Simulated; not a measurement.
**Monolayer CdI2: what a tunnelling microscope would see**

Aim: relax monolayer CdI2, then simulate its STM images at several biases.

Program: an electronic-structure code. Level of theory: DFT PBE+D3(BJ), scalar-relativistic, plane waves, PAW. These are calculated values, not measurements.

**1. The system as given**

It takes space group P-3m1 (No. 164, trigonal). The conventional cell has a = 4.296 Å, b = 4.296 Å, c = 23.426 Å, α = 90.00°, β = 90.00°, γ = 120.00°. I (site symmetry 3m) has 3 Cd at 3.01 Å as nearest neighbours. Around Cd (site symmetry -3m) lie 6 I at 3.01 Å.

Coordinates:

```
I Cd
1.0
     4.29577    0.00000    0.00000
    -2.14789    3.72025    0.00000
     0.00000    0.00000   23.42596
I Cd
2 1
Direct
  0.66667 0.33333 0.42688
  0.00000 0.00000 0.57312
  0.33333 0.66667 0.50000
```

Free-standing sheet.

**2. Relaxing the sheet and its cell in the plane**

input.yaml

```yaml
crystal:
  lattice:
    - [4.2957712, 0.0, 0.0]
    - [-2.1478856, 3.72024699, 0.0]
    - [0.0, 0.0, 23.4259559713]
  atoms:
    - { symbol: I, position: [0.66666667, 0.33333333, 0.4268769229] }
    - { symbol: Cd, position: [0.33333333, 0.66666667, 0.5] }
    - { symbol: I, position: [0.0, 0.0, 0.5731230771] }
basis:
  ecutwfc: 420.0
  fft_grid_basis: typed
kpoints:
  mp_grid: { grid: [9, 9, 1] }
hamiltonian:
  xc: pbe
  dispersion: d3bj
  pseudopotentials: { kind: paw }
scf:
  occupations: { method: gaussian, width: 0.05 }
output:
  forces: true
  eigenvalues: true
  stress: true
efield:
  axis: 3
  dipole_correction: true
  ramp_width: 0.04
relax:
  adjacent_minimum: "off"
  f_tol: 0.02
  max_steps: 60
  cell: { fix: [c, alpha, beta], stress_tol: 0.05 }
```

On the command line:

```bash
dft run input.yaml --threads 1 --pin off --max-ram 2211MiB --backend cpu --events-out ev --progress --plain --runs-dir out
```

Log:

```text
Warning: RAYON_NUM_THREADS=1 ignored (pool sized by the plan → 1); use --threads N
Engine: dft, aarch64-unknown-linux-gnu
Pseudopotentials: kind: paw
Pseudopotential: I, paw, valence charge 17, recommended cutoff 420 eV (normal), I.paw
Pseudopotential: Cd, paw, valence charge 20, recommended cutoff 420 eV (normal), Cd.paw
Functional definition: PBE
  parameter kappa = 0.804
  parameter beta = 0.06672455060314922
  exchange = pbe_x(kappa = kappa, mu = beta*pi^2/3)
  correlation = pbe_c(beta = beta)
Crystal: 3 atoms, lattice volume = 374.378 Å³
Basis set: ecut = 420 eV, 7285 PW (Γ), exchange–correlation on 60×60×320 points (8 copies of the dense FFT grid, shifted against one another)
Bands: 33, of which v1, the nominal top of the filled ones, is band 27 counted from 1 (26 counted from 0)
Symmetry: 6 space group operations
k-points: 12 of 81 (time reversal used)
Non-local potential: I, projectors of the file, l = 0: 2, l = 1: 2, l = 2: 2, l = 3: 2
Non-local potential: Cd, projectors of the file, l = 0: 3, l = 1: 2, l = 2: 2, l = 3: 1
PAW form: soft (Blöchl's): semilocal exchange-correlation on the pseudo side does not see the compensation charge
PAW one-centre angular grid: I, 590 points (default); XC on 64 Gauss nodes
PAW one-centre angular grid: Cd, 590 points (default); XC on 64 Gauss nodes
Initial density: superposition of atomic densities (neutral atoms: chi_scale 0, normalization atom), corrected by the library's trained network
Initial wavefunctions: pseudopotential atomic-orbital guess
Functional: x = pbe(κ = 0.804, μ = 0.2195149727645171), c = pbe(β = 0.06672455060314922)
SCF iter   1: F=—  HF=-23282.765899 eV  |F-HF|=—  |Δ(HF+E_count)|=         —  Δρ=5.01e-4  dr2=1.49e-3  ethr=1.77e-3  p=0.000 e·Å  D=5.06e-14 V/Å  ΔV_dip=-0.00 eV  dr2_dipole=8.90e-9  V_vac-E_F(+/−)=5.16/5.16 eV  ⟨swp⟩=13.8  Hψ=2364  notcnv=0  defer=5
efield: sawtooth ramp at fractional position 0.9800 (placed from the atoms, in the widest stretch of the axis that holds none; the zero of the levels goes with the place), width 0.0400; the density the first Hamiltonian is built on has a dipole p = 0.000 e·Å; the dipole correction subtracts the counter field D = 5.06e-14 V/Å, which shifts the + side's vacuum level by -0.00 eV against the − side's; the planar-averaged density in the ramp window peaks in size at 8.8e-7 e/Å³
preconditioner: auto → Resta (q_TF=auto, 1.976 Å⁻¹)  ε∞=1.8  [insulator: Δε(μ)=2.538 eV  Ē_g=11.222 eV  σ=0.050 eV  W_gap=1.00  n_scr=56 (ndim 8)  ℏωp=9.8 eV  f_vac=0.702  D(μ)=0.00/eV (n_scr^D=0)  ε∞_Penn≈1.8  vacuum switching on, ρ_ref=9.1e-3 e/Å³]
SCF iter   2: F=—  HF=-23282.766683 eV  |F-HF|=—  |Δ(HF+E_count)|=   7.84e-4  Δρ=2.75e-4  dr2=2.64e-4  ethr=2.77e-6  p=0.000 e·Å  D=2.67e-5 V/Å  ΔV_dip=-0.00 eV  dr2_dipole=3.38e-8  V_vac-E_F(+/−)=5.12/5.12 eV  ⟨swp⟩=3.5  Hψ=992  notcnv=0  defer=18
SCF iter   3: F=—  HF=-23282.767028 eV  |F-HF|=—  |Δ(HF+E_count)|=   3.45e-4  Δρ=8.38e-5  dr2=1.97e-5  ethr=4.89e-7  p=-0.000 e·Å  D=-6.42e-5 V/Å  ΔV_dip=0.00 eV  dr2_dipole=1.68e-7  V_vac-E_F(+/−)=5.10/5.10 eV  ⟨swp⟩=2.4  Hψ=581  notcnv=0  defer=18
SCF iter   4: F=—  HF=-23282.766924 eV  |F-HF|=—  |Δ(HF+E_count)|=   1.05e-4  Δρ=2.84e-5  dr2=3.60e-6  ethr=3.64e-8  p=0.000 e·Å  D=9.56e-5 V/Å  ΔV_dip=-0.00 eV  dr2_dipole=3.71e-7  V_vac-E_F(+/−)=5.09/5.10 eV  ⟨swp⟩=3.0  Hψ=761  notcnv=0  defer=18
SCF iter   5: F=—  HF=-23282.766930 eV  |F-HF|=—  |Δ(HF+E_count)|=   6.08e-6  Δρ=1.21e-5  dr2=3.48e-6  ethr=6.67e-9  p=-0.000 e·Å  D=-1.50e-4 V/Å  ΔV_dip=0.00 eV  dr2_dipole=9.20e-7  V_vac-E_F(+/−)=5.10/5.09 eV  ⟨swp⟩=2.0  Hψ=540  notcnv=0  defer=18
iter 6 did not close the SCF: its close was put off until two iterations running show no level that it waits for move by more than its bar (scf_convergence_deferred on its scf_iter line)
SCF iter   6: F=-23282.766930 eV  HF=-23282.766929 eV  |F-HF|=3.58e-7  |Δ(HF+E_count)|=   6.08e-7  Δρ=4.42e-6  dr2=8.78e-8  ethr=1.85e-10  p=0.000 e·Å  D=1.45e-5 V/Å  ΔV_dip=-0.00 eV  dr2_dipole=8.44e-9  V_vac-E_F(+/−)=5.09/5.09 eV  ⟨swp⟩=13.7  Hψ=2071  notcnv=0
SCF iter   7: F=-23282.766930 eV  HF=-23282.766930 eV  |F-HF|=8.60e-8  |Δ(HF+E_count)|=   3.17e-7  Δρ=1.39e-6  dr2=6.93e-9  ethr=1.63e-10  p=-0.000 e·Å  D=-9.83e-7 V/Å  ΔV_dip=0.00 eV  dr2_dipole=4.04e-11  V_vac-E_F(+/−)=5.09/5.09 eV  ⟨swp⟩=7.3  Hψ=1654  notcnv=0
SCF 1 converged in 7 iterations: F = -23282.766930 eV  dr2 = 6.93e-9
relax step   1: F+E_penalty+E_count = -23282.76692974 eV  Δ(F+E_penalty+E_count) = +0.000e0 eV  max|allowed force component| = 8.890e-3 eV/Å  Δτ_max = 0.0000 Å  P = -0.111 GPa  Ω = 374.378 Å³  fix = [c, alpha, beta]  reactions: c +0.012 GPa  (7 SCF iters, dr2 threshold 1.00e-7 eV, accepted)
Crystal: 3 atoms, lattice volume = 369.390 Å³
Basis set: ecut = 420 eV, 7189 PW (Γ), exchange–correlation on 60×60×320 points (8 copies of the dense FFT grid, shifted against one another)
Initial density: handed on by an earlier stage of this run
Initial wavefunctions: those handed on with the density
iter 1 solved again at ethr=7.96e-7 eV; its pass at ethr=3.10e-3 eV (dr2=4.30e-4 eV) is discarded
SCF iter   1: F=—  HF=-23282.771401 eV  |F-HF|=—  |Δ(HF+E_count)|=         —  Δρ=3.58e-4  dr2=4.37e-4  ethr=7.96e-7  p=-0.000 e·Å  D=-9.83e-7 V/Å  ΔV_dip=0.00 eV  dr2_dipole=8.79e-11  V_vac-E_F(+/−)=5.08/5.08 eV  ⟨swp⟩=3.0  Hψ=2281  notcnv=0
efield: sawtooth ramp at fractional position 0.9800 (handed on by an earlier solve), width 0.0400; the density the first Hamiltonian is built on has a dipole p = -0.000 e·Å; the dipole correction subtracts the counter field D = -9.83e-7 V/Å, which shifts the + side's vacuum level by +0.00 eV against the − side's; the planar-averaged density in the ramp window peaks in size at 3.5e-6 e/Å³
preconditioner: auto → Resta (q_TF=auto, 1.980 Å⁻¹)  ε∞=1.8  [insulator: Δε(μ)=2.515 eV  Ē_g=11.208 eV  σ=0.050 eV  W_gap=1.00  n_scr=56 (ndim 8)  ℏωp=9.9 eV  f_vac=0.699  D(μ)=0.00/eV (n_scr^D=0)  ε∞_Penn≈1.8  vacuum switching on, ρ_ref=9.1e-3 e/Å³]
SCF iter   2: F=—  HF=-23282.771320 eV  |F-HF|=—  |Δ(HF+E_count)|=   8.07e-5  Δρ=1.78e-4  dr2=9.13e-5  ethr=7.96e-7  p=0.000 e·Å  D=1.72e-6 V/Å  ΔV_dip=-0.00 eV  dr2_dipole=6.18e-11  V_vac-E_F(+/−)=5.08/5.08 eV  ⟨swp⟩=2.0  Hψ=444  notcnv=0
SCF iter   3: F=—  HF=-23282.771299 eV  |F-HF|=—  |Δ(HF+E_count)|=   2.08e-5  Δρ=5.04e-5  dr2=1.76e-5  ethr=1.69e-7  p=-0.000 e·Å  D=-3.36e-6 V/Å  ΔV_dip=0.00 eV  dr2_dipole=5.74e-10  V_vac-E_F(+/−)=5.06/5.06 eV  ⟨swp⟩=2.0  Hψ=552  notcnv=0
SCF iter   4: F=—  HF=-23282.771143 eV  |F-HF|=—  |Δ(HF+E_count)|=   1.56e-4  Δρ=1.48e-5  dr2=5.75e-7  ethr=3.26e-8  p=0.000 e·Å  D=3.15e-6 V/Å  ΔV_dip=-0.00 eV  dr2_dipole=2.89e-10  V_vac-E_F(+/−)=5.06/5.06 eV  ⟨swp⟩=2.2  Hψ=505  notcnv=0
SCF iter   5: F=-23282.771143 eV  HF=-23282.771144 eV  |F-HF|=3.75e-8  |Δ(HF+E_count)|=   5.24e-7  Δρ=3.77e-6  dr2=5.69e-8  ethr=1.38e-10  p=-0.000 e·Å  D=-1.03e-5 V/Å  ΔV_dip=0.00 eV  dr2_dipole=4.70e-9  V_vac-E_F(+/−)=5.06/5.06 eV  ⟨swp⟩=8.9  Hψ=1913  notcnv=0
SCF 2 converged in 5 iterations: F = -23282.771143 eV  dr2 = 5.69e-8
relax step   2: F+E_penalty+E_count = -23282.77114349 eV  Δ(F+E_penalty+E_count) = -4.214e-3 eV  max|allowed force component| = 2.985e-2 eV/Å  Δτ_max = 0.0204 Å  P = -0.088 GPa  Ω = 369.390 Å³  energy of the carried Pulay correction = +2.452e-4 eV  fix = [c, alpha, beta]  reactions: c -0.046 GPa  (5 SCF iters, dr2 threshold 7.47e-8 eV, accepted)
Crystal: 3 atoms, lattice volume = 362.424 Å³
Basis set: ecut = 420 eV, 7045 PW (Γ), exchange–correlation on 60×60×320 points (8 copies of the dense FFT grid, shifted against one another)
iter 1 solved again at ethr=4.26e-7 eV; its pass at ethr=3.10e-3 eV (dr2=2.30e-4 eV) is discarded
SCF iter   1: F=—  HF=-23282.770294 eV  |F-HF|=—  |Δ(HF+E_count)|=         —  Δρ=2.31e-4  dr2=2.35e-4  ethr=4.26e-7  p=-0.000 e·Å  D=-1.03e-5 V/Å  ΔV_dip=0.00 eV  dr2_dipole=2.44e-8  V_vac-E_F(+/−)=5.02/5.02 eV  ⟨swp⟩=3.6  Hψ=2524  notcnv=0
efield: sawtooth ramp at fractional position 0.9800 (handed on by an earlier solve), width 0.0400; the density the first Hamiltonian is built on has a dipole p = -0.000 e·Å; the dipole correction subtracts the counter field D = -1.03e-5 V/Å, which shifts the + side's vacuum level by +0.00 eV against the − side's; the planar-averaged density in the ramp window peaks in size at 1.8e-6 e/Å³
preconditioner: auto → Resta (q_TF=auto, 1.986 Å⁻¹)  ε∞=1.8  [insulator: Δε(μ)=2.526 eV  Ē_g=11.278 eV  σ=0.050 eV  W_gap=1.00  n_scr=56 (ndim 8)  ℏωp=9.9 eV  f_vac=0.700  D(μ)=0.00/eV (n_scr^D=0)  ε∞_Penn≈1.8  vacuum switching on, ρ_ref=9.2e-3 e/Å³]
SCF iter   2: F=—  HF=-23282.770278 eV  |F-HF|=—  |Δ(HF+E_count)|=   1.62e-5  Δρ=1.10e-4  dr2=3.74e-5  ethr=4.26e-7  p=0.000 e·Å  D=3.48e-5 V/Å  ΔV_dip=-0.00 eV  dr2_dipole=1.75e-8  V_vac-E_F(+/−)=5.00/5.00 eV  ⟨swp⟩=2.5  Hψ=570  notcnv=0
SCF iter   3: F=—  HF=-23282.770116 eV  |F-HF|=—  |Δ(HF+E_count)|=   1.63e-4  Δρ=4.79e-5  dr2=8.21e-6  ethr=6.93e-8  p=-0.000 e·Å  D=-1.38e-5 V/Å  ΔV_dip=0.00 eV  dr2_dipole=2.99e-8  V_vac-E_F(+/−)=5.00/5.00 eV  ⟨swp⟩=2.0  Hψ=527  notcnv=0
SCF iter   4: F=—  HF=-23282.770118 eV  |F-HF|=—  |Δ(HF+E_count)|=   2.62e-6  Δρ=1.06e-5  dr2=7.72e-7  ethr=1.52e-8  p=0.000 e·Å  D=6.69e-5 V/Å  ΔV_dip=-0.00 eV  dr2_dipole=1.15e-7  V_vac-E_F(+/−)=5.00/5.00 eV  ⟨swp⟩=2.1  Hψ=539  notcnv=0
SCF iter   5: F=—  HF=-23282.770118 eV  |F-HF|=—  |Δ(HF+E_count)|=   3.59e-8  Δρ=4.54e-6  dr2=2.45e-7  ethr=1.43e-9  p=-0.000 e·Å  D=-2.50e-5 V/Å  ΔV_dip=0.00 eV  dr2_dipole=5.86e-8  V_vac-E_F(+/−)=5.00/5.00 eV  ⟨swp⟩=2.2  Hψ=574  notcnv=0
SCF iter   6: F=-23282.770118 eV  HF=-23282.770118 eV  |F-HF|=9.65e-9  |Δ(HF+E_count)|=   5.54e-9  Δρ=2.49e-6  dr2=1.72e-8  ethr=1.03e-10  p=0.000 e·Å  D=1.70e-5 V/Å  ΔV_dip=-0.00 eV  dr2_dipole=5.84e-10  V_vac-E_F(+/−)=5.00/5.00 eV  ⟨swp⟩=6.0  Hψ=1759  notcnv=0
SCF 3 converged in 6 iterations: F = -23282.770118 eV  dr2 = 1.72e-8
relax step   3: F+E_penalty+E_count = -23282.77011820 eV  Δ(F+E_penalty+E_count) = +1.025e-3 eV  max|allowed force component| = 1.045e-1 eV/Å  Δτ_max = 0.0094 Å  P = +0.149 GPa  Ω = 362.424 Å³  energy of the carried Pulay correction = +5.931e-4 eV  fix = [c, alpha, beta]  (6 SCF iters, dr2 threshold 5.57e-8 eV, rejected (line search))
[... 17 lines left out ...]
relax step   4: F+E_penalty+E_count = -23282.77256595 eV  Δ(F+E_penalty+E_count) = -1.422e-3 eV  max|allowed force component| = 2.478e-3 eV/Å  Δτ_max = 0.0028 Å  P = -0.014 GPa  Ω = 365.993 Å³  energy of the carried Pulay correction = +4.140e-4 eV  fix = [c, alpha, beta]  reactions: c -0.005 GPa  (10 SCF iters, accepted)
Initial wavefunctions: pseudopotential atomic-orbital guess (no wavefunctions were taken with the density)
iter 1 solved again at ethr=1.71e-6 eV; its pass at ethr=3.10e-3 eV (dr2=9.22e-4 eV) is discarded
SCF iter   1: F=—  HF=-23282.772283 eV  |F-HF|=—  |Δ(HF+E_count)|=         —  Δρ=2.01e-5  dr2=2.60e-7  ethr=1.71e-6  p=0.000 e·Å  D=2.69e-6 V/Å  ΔV_dip=-0.00 eV  dr2_dipole=1.40e-13  V_vac-E_F(+/−)=5.04/5.04 eV  ⟨swp⟩=3.1  Hψ=3208  notcnv=0
efield: sawtooth ramp at fractional position 0.9800 (handed on by an earlier solve), width 0.0400; the density the first Hamiltonian is built on has a dipole p = 0.000 e·Å; the dipole correction subtracts the counter field D = 2.69e-6 V/Å, which shifts the + side's vacuum level by -0.00 eV against the − side's; the planar-averaged density in the ramp window peaks in size at 4.0e-6 e/Å³
eigensolver tolerance schedule: the retry pair's looser diagonalisation over-reported the residual by 3552.97 of it (diagonalisation noise at an unbounded share of the residual, at the tolerance the schedule requests for it); recorded, not acted on — ethr = c·dr2/N_el stays at c = 1.0e-1
preconditioner: auto → Resta (q_TF=auto, 1.983 Å⁻¹)  ε∞=1.8  [insulator: Δε(μ)=2.503 eV  Ē_g=11.228 eV  σ=0.050 eV  W_gap=1.00  n_scr=56 (ndim 8)  ℏωp=9.9 eV  f_vac=0.700  D(μ)=0.00/eV (n_scr^D=0)  ε∞_Penn≈1.8  vacuum switching on, ρ_ref=9.1e-3 e/Å³]
SCF iter   2: F=—  HF=-23282.772129 eV  |F-HF|=—  |Δ(HF+E_count)|=   1.54e-4  Δρ=8.85e-6  dr2=6.46e-8  ethr=4.81e-10  p=0.000 e·Å  D=2.59e-6 V/Å  ΔV_dip=-0.00 eV  dr2_dipole=2.91e-13  V_vac-E_F(+/−)=5.04/5.04 eV  ⟨swp⟩=3.1  Hψ=887  notcnv=0
SCF iter   3: F=—  HF=-23282.772129 eV  |F-HF|=—  |Δ(HF+E_count)|=   5.26e-8  Δρ=2.93e-6  dr2=6.93e-9  ethr=1.20e-10  p=0.000 e·Å  D=2.83e-6 V/Å  ΔV_dip=-0.00 eV  dr2_dipole=8.42e-13  V_vac-E_F(+/−)=5.04/5.04 eV  ⟨swp⟩=2.0  Hψ=470  notcnv=0
SCF iter   4: F=—  HF=-23282.772129 eV  |F-HF|=—  |Δ(HF+E_count)|=   5.31e-9  Δρ=4.35e-7  dr2=5.30e-10  ethr=1.28e-11  p=0.000 e·Å  D=2.50e-6 V/Å  ΔV_dip=-0.00 eV  dr2_dipole=1.50e-12  V_vac-E_F(+/−)=5.04/5.04 eV  ⟨swp⟩=2.0  Hψ=720  notcnv=0
SCF iter   5: F=—  HF=-23282.772129 eV  |F-HF|=—  |Δ(HF+E_count)|=  1.67e-10  Δρ=1.58e-7  dr2=3.43e-11  ethr=1.00e-12  p=0.000 e·Å  D=2.83e-6 V/Å  ΔV_dip=-0.00 eV  dr2_dipole=6.85e-13  V_vac-E_F(+/−)=5.04/5.04 eV  ⟨swp⟩=3.0  Hψ=768  notcnv=0
SCF iter   6: F=-23282.772129 eV  HF=-23282.772129 eV  |F-HF|=1.82e-11  |Δ(HF+E_count)|=  1.82e-11  Δρ=4.35e-8  dr2=1.35e-11  ethr=1.00e-12  p=0.000 e·Å  D=2.44e-6 V/Å  ΔV_dip=-0.00 eV  dr2_dipole=2.67e-12  V_vac-E_F(+/−)=5.04/5.04 eV  ⟨swp⟩=9.2  Hψ=1995  notcnv=0
SCF 5 converged in 6 iterations: F = -23282.772129 eV  dr2 = 1.35e-11
relax step   5: F+E_penalty+E_count = -23282.77212873 eV  Δ(F+E_penalty+E_count) = +4.372e-4 eV  max|allowed force component| = 2.444e-3 eV/Å  Δτ_max = 0.0000 Å  P = -0.013 GPa  Ω = 365.993 Å³  fix = [c, alpha, beta]  reactions: c -0.005 GPa  stress off target by 1.72e-2 GPa on what of the cell is left free  SCF on the basis re-selected at this cell (its energy is not comparable with the rows above)  (6 SCF iters)
basis re-selected at this cell: Δ(F+E_penalty+E_count) = +4.372e-4 eV, ΔP = +0.000 GPa vs the last step (what re-selecting the basis moved, of the pressure what is left beyond the Pulay correction that the steps carried, after the strain that the cell walked since its last selection, with what the two solves' SCF thresholds leave and, on support functions, any second-order correction that the steps lacked; it is no measure of the basis error at this ecutwfc). This SCF's stress stands 1.72e-2 GPa from its target on what of the cell is left free (relax.cell.stress_tol is 5.00e-2 GPa) and its largest allowed force component is 2.44e-3 eV/Å (relax.f_tol is 2.00e-2 eV/Å): within both
SCF converged after 6 iterations
Free energy (F): -23282.772129 eV
Harris-Foulkes:  -23282.772129 eV  (|F-HF|=1.82e-11)
Internal energy: -23282.772129 eV  (E = F + TS)
E sigma→0 (E₀):  -23282.772129 eV
Fermi energy:    -1.391111 eV
Dipole field:    D = 0.000004 V/Å  (p = 0.000008 e·Å, saw-weighted, corrected)
Work function:   Φ+ = 5.0364 eV   Φ− = 5.0364 eV
Levels:          The Fermi level and band energies are counted from a zero that moves with the ramp; work functions are not
--- Per-component energies (eV) ---
  E_band       = -1732.716443
  E_kinetic    = 881.587329
  E_local      = -47866.289239  (includes V_loc(G=0)·N_el)
  E_nonlocal   = -147.261597
  E_hartree    = 23625.575724
  E_xc         = -431.791948
  E_vxc        = -477.336211  (∫ρ·V_xc dr)
  E_paw        = -13716.612815  (= ΣΔE_a)
  E_vpaw       = -1374.568344  (= ΣTr[D̂ρ^β])
  E_aug_tail   = 0.000019  (compensation charges beyond the density's cutoff)
  E_efield     = 0.000000  (sawtooth field / dipole correction)
  E_vefield    = -0.000000  (∫n·V_field dr)
  E_ewald      = 14372.766309
  E_disp       = -0.745911  (pairwise vdW)
  E_smearing   = -0.000000  (= −TS)
  E_closure    = 0.000000  (closes the sum)
  Σ components = -23282.772129   (vs F -23282.772129, Δ=0.00e0)
--- Forces (eV/Å), atoms counted from 1 ---
  atom   1  I      0.00000000    -0.00000000     0.00244438
  atom   2  Cd     0.00000000     0.00000000    -0.00008507
  atom   3  I      0.00000000     0.00000000    -0.00235936
  max |Σ_I F_I| component: 5.38e-8 eV/Å
--- Stress (GPa, compression-positive) ---
       -0.017247       0.000000      -0.000000
        0.000000      -0.017247       0.000000
       -0.000000       0.000000      -0.005016
  P = ⅓ Tr σ = -0.0132 GPa (-0.132 kbar)
--- Band table (eV; the first three rows and the last of 12) ---
  k-point 0: bands = ["-104.0668", "-65.1414", "-65.1414", "-65.1337", "-46.3712", "-46.3712", "-46.3711", "-46.3711", "-46.3597", "-46.3597", "-46.3594", "-46.3594", "-46.3551", "-46.3549", "-14.5598", "-14.0823", "-10.1676", "-10.1676", "-10.0527", "-9.9800", "-9.9800", "-5.9430", "-3.5297", "-2.9188", "-2.9188", "-2.6425", "-2.6425", "0.2381", "1.9095", "3.2489", "3.3034", "3.7050", "3.7050"]
  k-point 1: bands = ["-104.0668", "-65.1414", "-65.1414", "-65.1337", "-46.3712", "-46.3711", "-46.3711", "-46.3711", "-46.3597", "-46.3597", "-46.3595", "-46.3594", "-46.3550", "-46.3549", "-14.5028", "-14.0661", "-10.1585", "-10.1432", "-10.0412", "-9.9830", "-9.9786", "-5.9271", "-3.5078", "-3.3862", "-3.0842", "-2.9968", "-2.6429", "0.5545", "2.3658", "3.0618", "3.3388", "3.7180", "3.8980"]
  k-point 2: bands = ["-104.0668", "-65.1415", "-65.1414", "-65.1337", "-46.3712", "-46.3711", "-46.3710", "-46.3709", "-46.3598", "-46.3598", "-46.3595", "-46.3595", "-46.3549", "-46.3548", "-14.3508", "-14.0254", "-10.1410", "-10.0861", "-10.0070", "-9.9841", "-9.9685", "-5.9403", "-4.3037", "-3.6981", "-3.4149", "-3.3163", "-2.7031", "0.6868", "2.5089", "3.4869", "3.6172", "4.1789", "4.2419"]
  k-point 11: bands = ["-104.0668", "-65.1416", "-65.1416", "-65.1337", "-46.3709", "-46.3708", "-46.3708", "-46.3708", "-46.3599", "-46.3597", "-46.3597", "-46.3595", "-46.3547", "-46.3546", "-13.9322", "-13.9321", "-10.0125", "-10.0125", "-9.9528", "-9.9400", "-9.9400", "-6.2507", "-4.9324", "-4.9324", "-4.6580", "-3.2640", "-3.2639", "0.4307", "3.4426", "3.4426", "4.9371", "5.2933", "5.6140"]
--- Relaxed structure (4 steps of the walk, 3 accepted, 1 SCFs on fresh bases) ---
  F+E_penalty+E_count = -23282.77212873 eV   max|allowed force component| = 2.444e-3 eV/Å   (the final SCF, on the basis selected at the relaxed cell)
  cell:  # Å, volume = 365.9930 Å³
    - [4.247392799270002, 0.0, 2.7796707921292145e-129]
    - [-2.123696399635001, 3.6783500640189204, -1.7536636342643056e-128]
    - [1.515826670983386e-128, -1.0167449880827672e-127, 23.4259559713]
  atoms:
    - { symbol: I, position: [0.6666666666666666, 0.33333333333333326, 0.42588809397273675] }
    - { symbol: Cd, position: [0.33333333333333326, 0.6666666666666665, 0.5000004098751656] }
    - { symbol: I, position: [6.77899245837653e-36, 3.595060634993564e-36, 0.5741114961520976] }
```

It took 73 s on 1 thread of Arm Neoverse V2, shared host; peak memory 0.53 GiB.

The steps of the relaxation:

```csv
step,energy from step 1 (eV/cell),largest force component (eV/Å)
1,0.0000,0.0089
2,-0.0042,0.0298
3,-0.0032,0.1045
4,-0.0056,0.0025
5,-0.0052,0.0024
```

Step 1 is the start. Step 5 repeats the geometry before it on a plane-wave basis chosen anew for that cell, so its energy need not be comparable with the rows above. Step 3 was tried and not accepted.

|  | before | after | change |
| --- | --- | --- | --- |
| a (Å) | 4.296 | 4.247 | -1.1 % |
| b (Å) | 4.296 | 4.247 | -1.1 % |
| γ (°) | 120.00 | 120.00 | +0.0 % |
| thickness between outer atoms (Å) | 3.426 | 3.472 | +1.4 % |

The cell repeats along c, and a dipole correction in the vacuum removes the field between the copies.

From the log: gap on the mesh 2.50 eV.

**3. The cell for the images**

Clean surface before relaxation. Layers, bottom to top:

```
plane  atoms per cell  height over the lowest (Å)
    1               I                        0.00
    2              Cd                        1.74
    3               I                        3.47
```

(Part 1 of 2 ends here.)
